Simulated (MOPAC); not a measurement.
# AM1 run of C3H7I (2-iodopropane)

Aim: the adiabatic ionisation energy of C3H7I (2-iodopropane) at AM1, from 2 runs. 

The calculation is run with MOPAC 23.2.5.

6 further runs of the same task are left out: 1 that didn't finish, 5 set aside as unsound or not needed.

**The experiment to reproduce.**

From CRC Handbook of Chemistry and Physics, for the gas at 298.15 K: heat of formation -9.6 kcal/mol.

How close the calculation comes is told below.

## (1) The structure to begin with

C3H7I has 11 atoms, charge 0, and is taken as a singlet. As SMILES, `CC(C)I`. All atoms were displaced at random from a relaxed shape. The run starts from this shape.

Bond lengths: C1–C2 1.492 Å, C2–C3 1.529 Å, C2–I4 2.177 Å, C1–H5 1.108 Å, C1–H6 1.096 Å, C1–H7 1.100 Å, C2–H8 1.091 Å, C3–H9 1.077 Å, C3–H10 1.093 Å, C3–H11 1.088 Å. Some angles: C1–C2–C3 113.3°, C1–C2–I4 109.7°, C3–C2–I4 108.6°, C1–C2–H8 111.5°, C3–C2–H8 110.0°, I4–C2–H8 103.2°, C2–C1–H5 112.5°, C2–C1–H6 111.1°, C2–C1–H7 109.2°, C2–C3–H9 110.9°.

## (2) A geometry optimisation at AM1

Input file job.mop:

```
am1 gradients disp bonds cycles=300 gnorm=0.05 ef aux(precision=9) threads=1
C3H7I, AM1

C      0.021963 +1     0.872366 +1    -0.949298 +1
C     -0.215551 +1    -0.431702 +1    -0.265402 +1
C      0.404627 +1    -0.505488 +1     1.129924 +1
I     -2.355958 +1    -0.792128 +1    -0.092749 +1
H     -0.414117 +1     0.902334 +1    -1.967622 +1
H     -0.381484 +1     1.705738 +1    -0.362648 +1
H      1.105155 +1     1.031040 +1    -1.060380 +1
H      0.130477 +1    -1.269631 +1    -0.871599 +1
H      0.025633 +1     0.280024 +1     1.760980 +1
H      0.230688 +1    -1.474293 +1     1.604581 +1
H      1.482376 +1    -0.376246 +1     1.049285 +1
```

Started as:

```sh
$ mopac job.mop
```

job.out:

```text
MOPAC v23.2.5
AM1 CALCULATION RESULTS
[...]
 *  GNORM      - EXIT WHEN GRADIENT NORM DROPS BELOW 0.050
[...]
           Empirical Formula: C3 H7 I  =    11 atoms
      MOLECULAR POINT GROUP   :   Cs
[...]
 CYCLE:     1 TIME:   0.000 TIME LEFT:  2.00D  GRAD.:    93.708 HEAT: -1.773850
[...]
 CYCLE:    48 TIME:   0.000 TIME LEFT:  2.00D  GRAD.:     0.033 HEAT: -5.745561
[...]
     SCF FIELD WAS ACHIEVED
[...]
                              SUM =         -5.74556 KCAL/MOL = FINAL HEAT OF FORMATION
          TOTAL ENERGY            =       -828.48930 EV
          ELECTRONIC ENERGY       =      -2483.25523 EV
          CORE-CORE REPULSION     =       1654.76593 EV
          COSMO AREA              =        125.36 SQUARE ANGSTROMS
          COSMO VOLUME            =        117.89 CUBIC ANGSTROMS
          GRADIENT NORM           =          0.03337          =       0.01006 PER ATOM
          IONIZATION POTENTIAL    =         10.402578 EV
          HOMO LUMO ENERGIES (EV) =        -10.403  0.395
          NO. OF FILLED LEVELS    =         13
          MOLECULAR WEIGHT        =        169.9928         POINT GROUP:  Cs
[...]
                             CARTESIAN COORDINATES
   1    C        0.011234960     0.864427602    -0.935385185
   2    C       -0.267753053    -0.442999246    -0.244729439
   3    C        0.386175693    -0.500032449     1.109302022
   4    I       -2.322975571    -0.787069156    -0.097380822
   5    H       -0.454952454     0.891773631    -1.950135535
   6    H       -0.377427341     1.726452391    -0.340154208
   7    H        1.115790694     0.998439760    -1.056081957
   8    H        0.105941273    -1.287727534    -0.876954501
   9    H        0.011148686     0.316496066     1.773438732
  10    H        0.196356399    -1.481620684     1.607562005
  11    H        1.492711523    -0.374042705     0.998693157
           Empirical Formula: C3 H7 I  =    11 atoms
[...]
              NET ATOMIC CHARGES AND DIPOLE CONTRIBUTIONS
  ATOM NO.   TYPE          CHARGE      No. of ELECS.   s-Pop       p-Pop
    1          C          -0.210402        4.2104     1.22531     2.98510
    2          C          -0.241419        4.2414     1.24433     2.99709
    3          C          -0.210401        4.2104     1.22531     2.98509
    4          I           0.036593        6.9634     1.97138     4.99203
    5          H           0.087687        0.9123     0.91231
    6          H           0.087678        0.9123     0.91232
    7          H           0.080862        0.9191     0.91914
    8          H           0.113170        0.8868     0.88683
    9          H           0.087676        0.9123     0.91232
   10          H           0.087704        0.9123     0.91230
   11          H           0.080851        0.9191     0.91915
 DIPOLE           X         Y         Z       TOTAL
 POINT-CHG.     0.308     0.161     0.051     0.352
 HYBRID         1.252     0.182    -0.108     1.270
 SUM            1.560     0.344    -0.057     1.598
[...]
 * JOB ENDED NORMALLY *
[...]
```

Run time: 0.16 s. Hardware: 1 thread of Arm Neoverse N1, shared host.

Steps, from the record of the run:

| step | energy from the first frame kept (eV) | largest force (eV/Å) |
| --- | --- | --- |
| 0 | 0.0000 | 2.0775 |
| 2 | -0.0828 | 1.7731 |
| 4 | -0.1609 | 0.5168 |
| 6 | -0.1662 | 0.5651 |
| 8 | -0.1712 | 0.1090 |
| 10 | -0.1718 | 0.0550 |
| 12 | -0.1720 | 0.0304 |
| 14 | -0.1721 | 0.0161 |
| 16 | -0.1721 | 0.0067 |
| 18 | -0.1721 | 0.0044 |
| 20 | -0.1721 | 0.0075 |
| 22 | -0.1721 | 0.0114 |
| 24 | -0.1721 | 0.0059 |
| 26 | -0.1722 | 0.0065 |
| 28 | -0.1722 | 0.0039 |
| 30 | -0.1722 | 0.0084 |
| 32 | -0.1722 | 0.0025 |
| 34 | -0.1721 | 0.0145 |
| 36 | -0.1721 | 0.0063 |
| 38 | -0.1721 | 0.0480 |
| 40 | -0.1720 | 0.0838 |
| 42 | -0.1722 | 0.0036 |
| 44 | -0.1722 | 0.0018 |
| 46 | -0.1722 | 0.0020 |
| 47 | -0.1722 | 0.0007 |

After the run. Bond lengths: C1–C2 1.505 Å, C2–C3 1.505 Å, C2–I4 2.089 Å, C1–H5 1.117 Å, C1–H6 1.117 Å, C1–H7 1.119 Å, C2–H8 1.119 Å, C3–H9 1.117 Å, C3–H10 1.117 Å, C3–H11 1.119 Å. Some angles: C1–C2–C3 111.4°, C1–C2–I4 111.0°, C3–C2–I4 111.0°, C1–C2–H8 109.5°, C3–C2–H8 109.5°, I4–C2–H8 104.1°, C2–C1–H5 111.2°, C2–C1–H6 111.2°, C2–C1–H7 109.7°, C2–C3–H9 111.2°.

## (3) The doublet cation: a geometry optimisation at AM1

Input file input.mop:

```
AM1 DOUBLET CHARGE=1 CYCLES=300 DISP GNORM=0.05 THREADS=1 AUX(PRECISION=6)


C 0.011235 1 0.864428 1 -0.935385 1
C -0.267753 1 -0.442999 1 -0.244729 1
C 0.386176 1 -0.500032 1 1.109302 1
I -2.322976 1 -0.787069 1 -0.097381 1
H -0.454952 1 0.891774 1 -1.950136 1
H -0.377427 1 1.726452 1 -0.340154 1
H 1.115791 1 0.998440 1 -1.056082 1
H 0.105941 1 -1.287728 1 -0.876955 1
H 0.011149 1 0.316496 1 1.773439 1
H 0.196356 1 -1.481621 1 1.607562 1
H 1.492712 1 -0.374043 1 0.998693 1
```

Started as:

```sh
$ mopac input.mop
```

input.out:

```text
MOPAC v23.2.5
AM1 CALCULATION RESULTS
[...]
 *  GNORM      - EXIT WHEN GRADIENT NORM DROPS BELOW 0.050
[...]
           Empirical Formula: C3 H7 I  =    11 atoms
      MOLECULAR POINT GROUP   :   Cs
[...]
 CYCLE:     1 TIME:   0.008 TIME LEFT:  2.00D  GRAD.:    84.444 HEAT:  215.9740
[...]
 CYCLE:    43 TIME:   0.008 TIME LEFT:  2.00D  GRAD.:     0.034 HEAT:  209.5894
[...]
     SCF FIELD WAS ACHIEVED
[...]
                              SUM =        209.58937 KCAL/MOL = FINAL HEAT OF FORMATION
          TOTAL ENERGY            =       -819.15149 EV
          ELECTRONIC ENERGY       =      -2445.49198 EV
          CORE-CORE REPULSION     =       1626.34049 EV
          COSMO AREA              =        127.08 SQUARE ANGSTROMS
          COSMO VOLUME            =        119.89 CUBIC ANGSTROMS
          GRADIENT NORM           =          0.03439          =       0.01037 PER ATOM
          IONIZATION POTENTIAL    =         16.423473 EV
          ALPHA SOMO LUMO (EV)    =        -17.053 -6.772
          BETA  SOMO LUMO (EV)    =        -16.423 -7.716
          NO. OF ALPHA ELECTRONS  =         13
          NO. OF BETA  ELECTRONS  =         12
          MOLECULAR WEIGHT        =        169.9928         POINT GROUP:  Cs
[...]
              NET ATOMIC CHARGES AND DIPOLE CONTRIBUTIONS
  ATOM NO.   TYPE          CHARGE      No. of ELECS.   s-Pop       p-Pop
    1          C          -0.291090        4.2911     1.23243     3.05866
    2          C           0.091177        3.9088     1.29091     2.61791
    3          C          -0.292495        4.2925     1.23246     3.06003
    4          I           0.408272        6.5917     1.98914     4.60258
    5          H           0.143851        0.8561     0.85615
    6          H           0.140181        0.8598     0.85982
    7          H           0.175647        0.8244     0.82435
    8          H           0.164315        0.8357     0.83569
    9          H           0.139294        0.8607     0.86071
   10          H           0.144535        0.8555     0.85547
   11          H           0.176312        0.8237     0.82369
 DIPOLE           X         Y         Z       TOTAL
 POINT-CHG.     4.965     1.085    -0.194     5.086
 HYBRID         0.204    -0.033    -0.059     0.215
 SUM            5.169     1.053    -0.253     5.282
[...]
                    (S**2)  =    0.771709
[...]
 * JOB ENDED NORMALLY *
[...]
```

It took 0.16 s on 1 thread of Arm Neoverse N1, shared host.

The path in brief:

| step | energy from the first frame kept (eV) | largest force (eV/Å) |
| --- | --- | --- |
| 0 | 0.0000 | 3.0012 |
| 2 | -0.2106 | 1.2452 |
| 4 | -0.2463 | 0.4970 |
| 6 | -0.2598 | 0.6280 |
| 8 | -0.2678 | 0.4995 |
| 10 | -0.2734 | 0.0935 |
| 12 | -0.2739 | 0.0741 |
| 14 | -0.2743 | 0.0327 |
| 16 | -0.2746 | 0.0307 |
| 18 | -0.2749 | 0.0176 |
| 20 | -0.2752 | 0.0398 |
| 22 | -0.2757 | 0.0688 |
| 24 | -0.2759 | 0.1358 |
| 26 | -0.2767 | 0.0217 |
| 28 | -0.2768 | 0.0089 |
| 30 | -0.2768 | 0.0071 |
| 32 | -0.2768 | 0.0078 |
| 34 | -0.2768 | 0.0053 |
| 36 | -0.2769 | 0.0043 |
| 38 | -0.2769 | 0.0018 |
| 40 | -0.2769 | 0.0039 |
| 42 | -0.2769 | 0.0008 |

After the run. Bond lengths: C1–C2 1.477 Å, C2–C3 1.477 Å, C2–I4 2.326 Å, C1–H5 1.120 Å, C1–H6 1.120 Å, C1–H7 1.131 Å, C2–H8 1.117 Å, C3–H9 1.120 Å, C3–H10 1.120 Å, C3–H11 1.131 Å. Some angles: C1–C2–C3 117.3°, C1–C2–I4 105.9°, C3–C2–I4 105.6°, C1–C2–H8 115.4°, C3–C2–H8 115.4°, I4–C2–H8 93.0°, C2–C1–H5 113.2°, C2–C1–H6 113.0°, C2–C1–H7 107.0°, C2–C3–H9 113.1°.

## (4) Outcome

Level: AM1.

```
                                                               quantity           value
                                    run 1, AM1: total energy at the end    -30.44642 Eh
                                              run 1, AM1: dipole moment          1.60 D
                                                run 1, AM1: HOMO energy       -10.40 eV
                                                run 1, AM1: LUMO energy         0.40 eV
                                              run 1, AM1: HOMO–LUMO gap        10.80 eV
                                          run 1, AM1: heat of formation   -5.7 kcal/mol
                                doublet cation: total energy at the end    -30.10326 Eh
                             doublet cation: HOMO energy (over α and β)       -16.42 eV
                             doublet cation: LUMO energy (over α and β)        -7.72 eV
                                      doublet cation: heat of formation  209.6 kcal/mol
                                                   doublet cation: ⟨S²⟩           0.772
adiabatic ionisation energy (to the doublet cation, no zero-point term)        9.338 eV
```

What this shows: The adiabatic ionisation energy (to the doublet cation, no zero-point term) is 9.34 eV (215 kcal/mol). The optimisation (run 1, AM1) took 47 steps and changed the energy by -0.172 eV. The measured heat of formation at 298 K is -9.6 kcal/mol (CRC Handbook of Chemistry and Physics); the method is off by +3.9 kcal/mol. The optimisation (doublet cation) took 42 steps and changed the energy by -0.277 eV.
